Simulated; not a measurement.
# LaHg: stress in a strained cell

LaHg is deformed so: equal xx and yy strain of +2 %. What stress and forces result, by LAPW, PAW and all-electron datasets made for the crystal?

Computed with an electronic-structure code (DFT LDA, scalar-relativistic, unless a step's input says otherwise).

**1. The structure to begin with**

It takes space group Pm-3m (No. 221, cubic). The conventional cell has a = 3.837 Å, b = 3.837 Å, c = 3.837 Å, α = 90.00°, β = 90.00°, γ = 90.00°. Around La (site symmetry m-3m) lie 8 Hg at 3.32 Å. Hg (site symmetry m-3m) has 8 La at 3.32 Å as nearest neighbours.

Structure file:

```cif
data_structure
_symmetry_space_group_name_H-M 'Pm-3m'
_symmetry_Int_Tables_number 221
_cell_length_a 3.8370
_cell_length_b 3.8370
_cell_length_c 3.8370
_cell_angle_alpha 90.000
_cell_angle_beta 90.000
_cell_angle_gamma 90.000
_cell_volume 56.49
loop_
_atom_site_label
_atom_site_type_symbol
_atom_site_symmetry_multiplicity
_atom_site_Wyckoff_symbol
_atom_site_fract_x
_atom_site_fract_y
_atom_site_fract_z
_atom_site_occupancy
La1 La 1 b 0.50000 0.50000 0.50000 1
Hg1 Hg 1 a 0.00000 0.00000 0.00000 1
```

The file gives the conventional cell by its symmetry; the runs use the cell typed in the input.

Atoms are numbered in the order of the input: La1, Hg2.

**2. The deformed structure**

Space group Pm-3m before, P4/mmm after.

**3. LAPW, all electrons**

File input.yaml:

```yaml
crystal:
  lattice:
    - [3.91374, 0.0, 0.0]
    - [0.0, 3.91374, 0.0]
    - [0.0, 0.0, 3.837]
  atoms:
    - { symbol: La, position: [0.5, 0.5, 0.5] }
    - { symbol: Hg, position: [0.0, 0.0, 0.0] }
kpoints:
  mp_grid: { grid: [11, 11, 11] }
  band_path:
    path:
      - [0.0, 0.0, 0.0]
      - [0.0, 0.5, 0.0]
      - [0.5, 0.5, 0.0]
      - [0.0, 0.0, 0.0]
      - [0.0, 0.0, 0.5]
      - [0.0, 0.5, 0.5]
      - [0.5, 0.5, 0.5]
      - [0.0, 0.0, 0.5]
      - [0.0, 0.5, 0.0]
    npoints: 5
scf:
  occupations: { method: fermi_dirac, width: 0.08 }
hamiltonian:
  xc: lda
  pseudopotentials: { kind: all_electron, lapw: { basis_error: 0.001 } }
output:
  forces: true
  stress: true
  eigenvalues: true
```

The run is started by

```
$ dft run input.yaml --threads 1 --pin off --max-ram 3072MiB --backend cpu --events-out ev --progress --plain --runs-dir out
```

The log of the run, cut to the lines that bear on the results:

```text
LAPW: plane waves up to 6.426 Å⁻¹, error target 1.0e-3 eV per atom; small_component_spin mean_spin; La in spheres of 1.618 Å, 29 of its electrons in bands, Dirac shells []; Hg in spheres of 1.750 Å, 34 of its electrons in bands, Dirac shells []
[...]
Pseudopotentials: kind: all_electron
Pseudopotential: La, LAPW, valence charge 29, Koelling and Harmon's equation, gaussian nucleus
Pseudopotential: Hg, LAPW, valence charge 34, Koelling and Harmon's equation, gaussian nucleus
Functional definition: SPW92
[...]
Crystal: 2 atoms, lattice volume = 58.773 Å³
Basis set: ecut = 157.34490523047847 eV, 255 PW (Γ), exchange–correlation at level 2
Bands: 38, of which v1, the nominal top of the filled ones, is band 32 counted from 1 (31 counted from 0)
Symmetry: 16 space group operations
Space group: P4/mmm (ITA 123), of the structure as read, at distance tolerance 3.9e-5 Å
k-points: 126 of 1331
[...]
SCF iter   1: F=—  HF=-764475.013206 eV  |F-HF|=—  |Δ(HF+E_count)|=         —  Δρ=1.20e-2  dr2=1.88e-1  ethr=2.98e-4  ⟨swp⟩=2.3  Hψ=29767  notcnv=0
[...]
SCF iter  10: F=-764474.545869 eV  HF=-764474.545869 eV  |F-HF|=1.41e-8  |Δ(HF+E_count)|=   1.32e-7  Δρ=4.14e-6  dr2=2.04e-8  ethr=1.53e-10  ⟨swp⟩=2.9  Hψ=15369  notcnv=0
[...]
NSCF: frozen V_eff on 41 k-points
SCF converged after 10 iterations
Free energy (F): -764474.545869 eV
[...]
E sigma→0 (E₀):  -764474.516209 eV
Entropy (-TS):   -0.059319 eV (-29.659 meV/atom)
Fermi energy:    16.167242 eV
[...]
--- Forces (eV/Å), atoms counted from 1 ---
  atom   1  La    -0.00000000     0.00000000     0.00000000
  atom   2  Hg     0.00000000     0.00000000     0.00000000
[...]
--- Stress (GPa, compression-positive) ---
       -3.988723       0.000000       0.000000
        0.000000      -3.988723       0.000000
        0.000000       0.000000      -3.625233
  P = ⅓ Tr σ = -3.8676 GPa (-38.676 kbar)
--- Band table (eV; the first three rows and the last of 126) ---
[...]
```

Run time: 39 s. Hardware: 1 thread of Intel Xeon Platinum 8375C at 2.90GHz (Ice Lake), shared host; peak memory 0.55 GiB.

This run gives: pressure -3.87 GPa; no gap.

**4. PAW with frozen cores**

File input.yaml:

```yaml
crystal:
  lattice:
    - [3.91374, 0.0, 0.0]
    - [0.0, 3.91374, 0.0]
    - [0.0, 0.0, 3.837]
  atoms:
    - { symbol: La, position: [0.5, 0.5, 0.5] }
    - { symbol: Hg, position: [0.0, 0.0, 0.0] }
kpoints:
  mp_grid: { grid: [11, 11, 11] }
scf:
  occupations: { method: fermi_dirac, width: 0.08 }
hamiltonian:
  xc: lda
  pseudopotentials: { kind: paw }
output:
  forces: true
  stress: true
  eigenvalues: true
  efg: { contact_densities: true }
  write_density: true
  write_potential: true
  elf: true
  volumetric_format: npy
```

The run is started by

```
$ dft run input.yaml --threads 1 --pin off --max-ram 3072MiB --backend cpu --events-out ev --progress --plain --runs-dir out
```

The log of the run:

```text
La, Hg: output.efg is read without spin–orbit coupling, which moves field gradients at and beside such atoms by some per cent and up to a factor of two; PAW files take it under magnetization.noncollinear and magnetization.spin_orbit
Engine: dft
Pseudopotentials: kind: paw
Pseudopotential: La, paw, valence charge 11, recommended cutoff 420 eV (normal)
Pseudopotential: Hg, paw, valence charge 20, recommended cutoff 420 eV (normal)
Functional definition: SPW92
  exchange = slater_x
  correlation = pw_c
Crystal: 2 atoms, lattice volume = 58.773 Å³
Basis set: ecut = 420 eV, 1173 PW (Γ)
Bands: 20, of which v1, the nominal top of the filled ones, is band 16 counted from 1 (15 counted from 0)
Symmetry: 16 space group operations
Space group: P4/mmm (ITA 123), of the structure as read, at distance tolerance 3.9e-5 Å
k-points: 126 of 1331
Non-local potential: La, projectors of the file, l = 0: 3, l = 1: 2, l = 2: 2, l = 3: 3
Non-local potential: Hg, projectors of the file, l = 0: 3, l = 1: 2, l = 2: 2, l = 3: 1
PAW form: soft (Blöchl's): semilocal exchange-correlation on the pseudo side does not see the compensation charge
PAW frozen core: La, regenerated for the run's functional, and the local potential with it (the file was generated under x = pbe(κ = 0.804, μ = 0.2195149727645171), c = pbe(β = 0.06672455060314922))
PAW frozen core: Hg, regenerated for the run's functional, and the local potential with it (the file was generated under x = pbe(κ = 0.804, μ = 0.2195149727645171), c = pbe(β = 0.06672455060314922))
PAW one-centre angular grid: La, 590 points (default); XC on 64 Gauss nodes
PAW one-centre angular grid: Hg, 590 points (default); XC on 64 Gauss nodes
Initial density: superposition of atomic densities (neutral atoms: chi_scale 0, normalization atom), corrected by the library's trained network
Initial wavefunctions: pseudopotential atomic-orbital guess
Functional: x = slater, c = lda
SCF iter   1: F=—  HF=-19599.679013 eV  |F-HF|=—  |Δ(HF+E_count)|=         —  Δρ=5.79e-3  dr2=1.06e-2  ethr=1.77e-3  ⟨swp⟩=4.4  Hψ=9755  notcnv=0
preconditioner: auto → Kerker (q_TF=auto, 2.452 Å⁻¹)  [metal: Δε(μ)=0.006 eV  Ē_g=9.815 eV  σ=0.080 eV  W_gap=0.02  n_scr=18 (ndim 8)  ℏωp=22.2 eV  f_vac=0.000  D(μ)=2.98/eV (n_scr^D=26)]
SCF iter   2: F=—  HF=-19599.675914 eV  |F-HF|=—  |Δ(HF+E_count)|=   3.10e-3  Δρ=2.81e-3  dr2=2.78e-3  ethr=3.42e-5  ⟨swp⟩=2.1  Hψ=5955  notcnv=0
SCF iter   3: F=—  HF=-19599.675028 eV  |F-HF|=—  |Δ(HF+E_count)|=   8.86e-4  Δρ=5.29e-4  dr2=2.40e-4  ethr=8.96e-6  ⟨swp⟩=2.1  Hψ=3481  notcnv=0
SCF iter   4: F=—  HF=-19599.674966 eV  |F-HF|=—  |Δ(HF+E_count)|=   6.15e-5  Δρ=9.09e-5  dr2=8.86e-6  ethr=7.74e-7  ⟨swp⟩=2.0  Hψ=4229  notcnv=0
SCF iter   5: F=—  HF=-19599.674966 eV  |F-HF|=—  |Δ(HF+E_count)|=   1.89e-7  Δρ=2.90e-5  dr2=3.84e-7  ethr=2.86e-8  ⟨swp⟩=2.0  Hψ=3717  notcnv=0
SCF iter   6: F=-19599.674966 eV  HF=-19599.674966 eV  |F-HF|=2.59e-9  |Δ(HF+E_count)|=   6.93e-8  Δρ=5.69e-6  dr2=1.95e-8  ethr=3.23e-10  ⟨swp⟩=11.5  Hψ=20023  notcnv=0
SCF 1 converged in 6 iterations: F = -19599.674966 eV  dr2 = 1.95e-8
  Residual-converged pass: ⟨swp⟩=1.0  Hψ=3024  notcnv=0  max |occ|·‖R‖ = 7.0e-9 eV (tolerance 1.0e-8 eV)  dr2=1.95e-8  dr2_onsite=2.58e-9  max |Δocc| = 8.4e-11
SCF converged after 6 iterations
Free energy (F): -19599.674966 eV
Harris-Foulkes:  -19599.674966 eV  (|F-HF|=2.59e-9)
Internal energy: -19599.615591 eV  (E = F + TS)
E sigma→0 (E₀):  -19599.645278 eV
Entropy (-TS):   -0.059375 eV (-29.687 meV/atom)
Fermi energy:    12.999971 eV
--- Per-component energies (eV) ---
  E_band       = -461.703298
  E_kinetic    = 796.001291
  E_local      = -3343.197555  (includes V_loc(G=0)·N_el)
  E_nonlocal   = 177.480096
  E_hartree    = 1415.953199
  E_xc         = -357.787513
  E_vxc        = -410.019805  (∫ρ·V_xc dr)
  E_paw        = -14898.224288  (= ΣΔE_a)
  E_vpaw       = -513.872391  (= ΣTr[D̂ρ^β])
  E_aug_tail   = 0.000848  (compensation charges beyond the density's cutoff)
  E_ewald      = -3390.740478
  E_core_change = 0.898809  (= ΣΔE_core)
  E_smearing   = -0.059375  (= −TS)
  E_closure    = -0.000000  (closes the sum)
  Σ components = -19599.674966   (vs F -19599.674966, Δ=0.00e0)
--- Forces (eV/Å), atoms counted from 1 ---
  atom   1  La     0.00000000     0.00000000     0.00000000
  atom   2  Hg    -0.00000000    -0.00000000     0.00000000
  max |Σ_I F_I| component: 1.58e-30 eV/Å
--- Stress (GPa, compression-positive) ---
       -4.004117       0.000000       0.000000
        0.000000      -4.004117       0.000000
        0.000000       0.000000      -3.641250
  P = ⅓ Tr σ = -3.8832 GPa (-38.832 kbar)
--- PAW observables at the nuclei: V_zz in 10²¹ V/m², potentials from the cell's mean, atoms counted from 1 ---
  atom   1  La V_zz =    +0.970229   η = 0.0000   by run symmetry: allowed
            electrostatic potential = -9878.451832 V   contact ρ = 2238459.192102 e/Å³
  atom   2  Hg V_zz =    +0.187539   η = 0.0000   by run symmetry: allowed
            electrostatic potential = -16793.849514 V   contact ρ = 14075727.175706 e/Å³
--- Band table (eV; the first three rows and the last of 126) ---
  k-point 0: bands = ["-102.4821", "-50.7468", "-50.7468", "-50.7438", "-20.1541", "-3.5552", "-3.5552", "-3.5022", "5.5008", "5.5088", "5.8839", "5.9100", "5.9100", "6.0166", "12.9359", "12.9845", "14.2755", "14.2755", "14.3255", "14.3818"]
  k-point 1: bands = ["-102.4821", "-50.7468", "-50.7468", "-50.7439", "-20.1500", "-3.5632", "-3.5514", "-3.5514", "5.5179", "5.5409", "5.8871", "5.9071", "5.9071", "6.1427", "12.9783", "12.9923", "14.2548", "14.2668", "14.2668", "14.3913"]
  k-point 2: bands = ["-102.4821", "-50.7468", "-50.7468", "-50.7442", "-20.1388", "-3.7218", "-3.5411", "-3.5411", "5.5423", "5.6460", "5.8955", "5.8997", "5.8997", "6.5053", "12.9594", "12.9614", "14.0974", "14.2294", "14.2294", "14.3813"]
  k-point 125: bands = ["-102.4820", "-50.7476", "-50.7476", "-50.7450", "-20.0270", "-4.0137", "-3.9621", "-3.9617", "5.8212", "5.8429", "5.8491", "6.2011", "6.2276", "9.6785", "10.9992", "11.0252", "11.5276", "14.3988", "14.4105", "14.4134"]
```

Wall time 11 s (1 thread of Intel Xeon Platinum 8375C at 2.90GHz (Ice Lake), shared host); peak memory 0.53 GiB.

Result: pressure -3.88 GPa; no gap; Vzz La1 0.97 (η = 0.00), Hg2 0.19 (η = 0.00) (10²¹ V/m²).

Density in a lattice plane of the grid's cell (edges 3.91 and 3.84 Å, at 0.000 of the third edge), which holds Hg.

Ten even steps from '0' (0.07 e/Å³) to '9' (17.56 e/Å³):
```
876421000000000000012467
654310000000000000001345
332100000000000000000123
111000000000000000000011
000000000000000000000000
000000000000000000000000
000000000000000000000000
000000000000000000000000
000000000000000000000000
000000000000000000000000
000000000000000000000000
000000000000000000000000
000000000000000000000000
000000000000000000000000
000000000000000000000000
111000000000000000000011
332100000000000000000123
654310000000000000001345
876421000000000000012467
987421000000000000012478
```
Columns run along the first of these edges and rows up along the second, over one cell in 24 and 20 even steps from the bottom left corner. Atoms in the plane (fractional): Hg at (0.00, 0.00).

ELF in the same plane.

Ten even steps from ' ' (0.08) to '@' (0.80):
```
%%%%##**++==--------::::::::::--------==++**##%%
##****++++==--------::::::::::--------==++++****
++++++++==----------::::::::::----------==++++++
++++====------------::::::::::------------====++
====--------------::::::..::::::--------------==
----------------::::..........::::--------------
------------::::::....      ....::::::----------
::::::::::::::::..              ..::::::::::::::
::::::::::::::....              ....::::::::::::
::::::::::::....                  ....::::::::::
::::::::::::::....              ....::::::::::::
::::::::::::::::..              ..::::::::::::::
------------::::::....      ....::::::----------
----------------::::..........::::--------------
====--------------::::::..::::::--------------==
++++====------------::::::::::------------====++
++++++++==----------::::::::::----------==++++++
##****++++==--------::::::::::--------==++++****
%%%%##**++==--------::::::::::--------==++**##%%
@@@@##**++==------::::::::::::::------==++**##@@
```
Columns run along the first of these edges and rows up along the second, over one cell in 24 and 20 even steps from the bottom left corner. Atoms in the plane (fractional): Hg at (0.00, 0.00).

Both are smooth fields of the valence electrons: close to the nuclei they are not physical.

**5. All-electron PAW on datasets made for the crystal**

input.yaml: that of step 4 with these lines changed.

```diff
@@ -14,3 +14,3 @@
   xc: lda
-  pseudopotentials: { kind: paw }
+  pseudopotentials: { kind: all_electron, datasets: crystal }
 output:
@@ -20,5 +20 @@
   efg: { contact_densities: true }
-  write_density: true
-  write_potential: true
-  elf: true
-  volumetric_format: npy
```

The run is started by

```
$ dft run input.yaml --threads 1 --pin off --max-ram 3072MiB --backend cpu --events-out ev --progress --plain --runs-dir out
```

The log of the run, cut to the lines that bear on the results:

```text
[...]
band count auto-derived: 24 (N_el = 23.0; filled up to band 12; 16 by the electrons, moments and atoms)
La, Hg: output.efg is read without spin–orbit coupling, which moves field gradients at and beside such atoms by some per cent and up to a factor of two; PAW files take it under magnetization.noncollinear and magnetization.spin_orbit
[...]
Pseudopotentials: kind: all_electron
Pseudopotential: La, paw, valence charge 11, recommended cutoff 260 eV (normal), Koelling and Harmon's equation, gaussian nucleus
Pseudopotential: Hg, paw, valence charge 12, recommended cutoff 260 eV (normal), Koelling and Harmon's equation, gaussian nucleus
Functional definition: SPW92
[...]
Crystal: 2 atoms, lattice volume = 58.773 Å³
Basis set: ecut = 260 eV, 563 PW (Γ)
Bands: 24, of which v1, the nominal top of the filled ones, is band 12 counted from 1 (11 counted from 0)
[...]
  atom   2  Hg    -0.00000000    -0.00000000     0.00000000
[...]
--- Stress (GPa, compression-positive) ---
       -3.989991       0.000000       0.000000
        0.000000      -3.989991       0.000000
        0.000000       0.000000      -3.626477
  P = ⅓ Tr σ = -3.8688 GPa (-38.688 kbar)
--- PAW observables at the nuclei: V_zz in 10²¹ V/m², potentials from the cell's mean, atoms counted from 1 ---
  atom   1  La V_zz =    +0.977065   η = 0.0000   by run symmetry: allowed
            electrostatic potential = -9873.623676 V   contact ρ = 2237972.197773 e/Å³
  atom   2  Hg V_zz =    +0.184897   η = 0.0000   by run symmetry: allowed
            electrostatic potential = -16787.129602 V   contact ρ = 14066489.400500 e/Å³
--- Band table (eV; the first three rows and the last of 126) ---
  k-point 0: bands = ["-16.9825", "-0.3869", "-0.3869", "-0.3339", "8.6672", "8.6753", "9.0515", "9.0775", "9.0775", "9.1826", "16.1025", "16.1512", "17.4608", "17.4608", "17.5111", "17.5691", "17.5691", "17.5919", "17.7696", "20.2465", "20.3578"]
[...]
```

Run time: 23 s. Hardware: 1 thread of Intel Xeon Platinum 8375C at 2.90GHz (Ice Lake), shared host; peak memory 0.76 GiB.

Result: pressure -3.87 GPa; no gap; Vzz La1 0.98 (η = 0.00), Hg2 0.18 (η = 0.00) (10²¹ V/m²).

**6. Side by side**

Stress (GPa, compression positive):

| method | xx | yy | zz | yz | xz | xy |
| --- | --- | --- | --- | --- | --- | --- |
| LAPW | -3.99 | -3.99 | -3.63 | 0.00 | 0.00 | 0.00 |
| PAW | -4.00 | -4.00 | -3.64 | 0.00 | 0.00 | 0.00 |
| crystal datasets | -3.99 | -3.99 | -3.63 | 0.00 | 0.00 | 0.00 |

```
          method  pressure (GPa)  Vzz La1 (10²¹ V/m²)  Vzz Hg2 (10²¹ V/m²)  SCF cycles, all passes
            LAPW           -3.87                    –                    –                      10
             PAW           -3.88                 0.97                 0.19                       6
crystal datasets           -3.87                 0.98                 0.18                       9
```

**7. Outcome**

```
                                 quantity                                              value
                                 pressure  LAPW -3.87, PAW -3.88, crystal datasets -3.87 GPa
largest shear or deviatoric stress (LAPW)                                           0.24 GPa
```

The largest part of the stress beyond the pressure is 0.24 GPa in size, in the zz component; the atoms are carried along and not relaxed. No run of the undeformed cell stands beside it, so the pressure holds what the given cell had before the change. PAW: stress within 0.02 GPa of LAPW. Crystal datasets: stress within 0.01 GPa of LAPW. Spin-orbit coupling is left out, though the cell holds Hg; in elements this heavy it can shift bands and gaps by tenths of an eV.
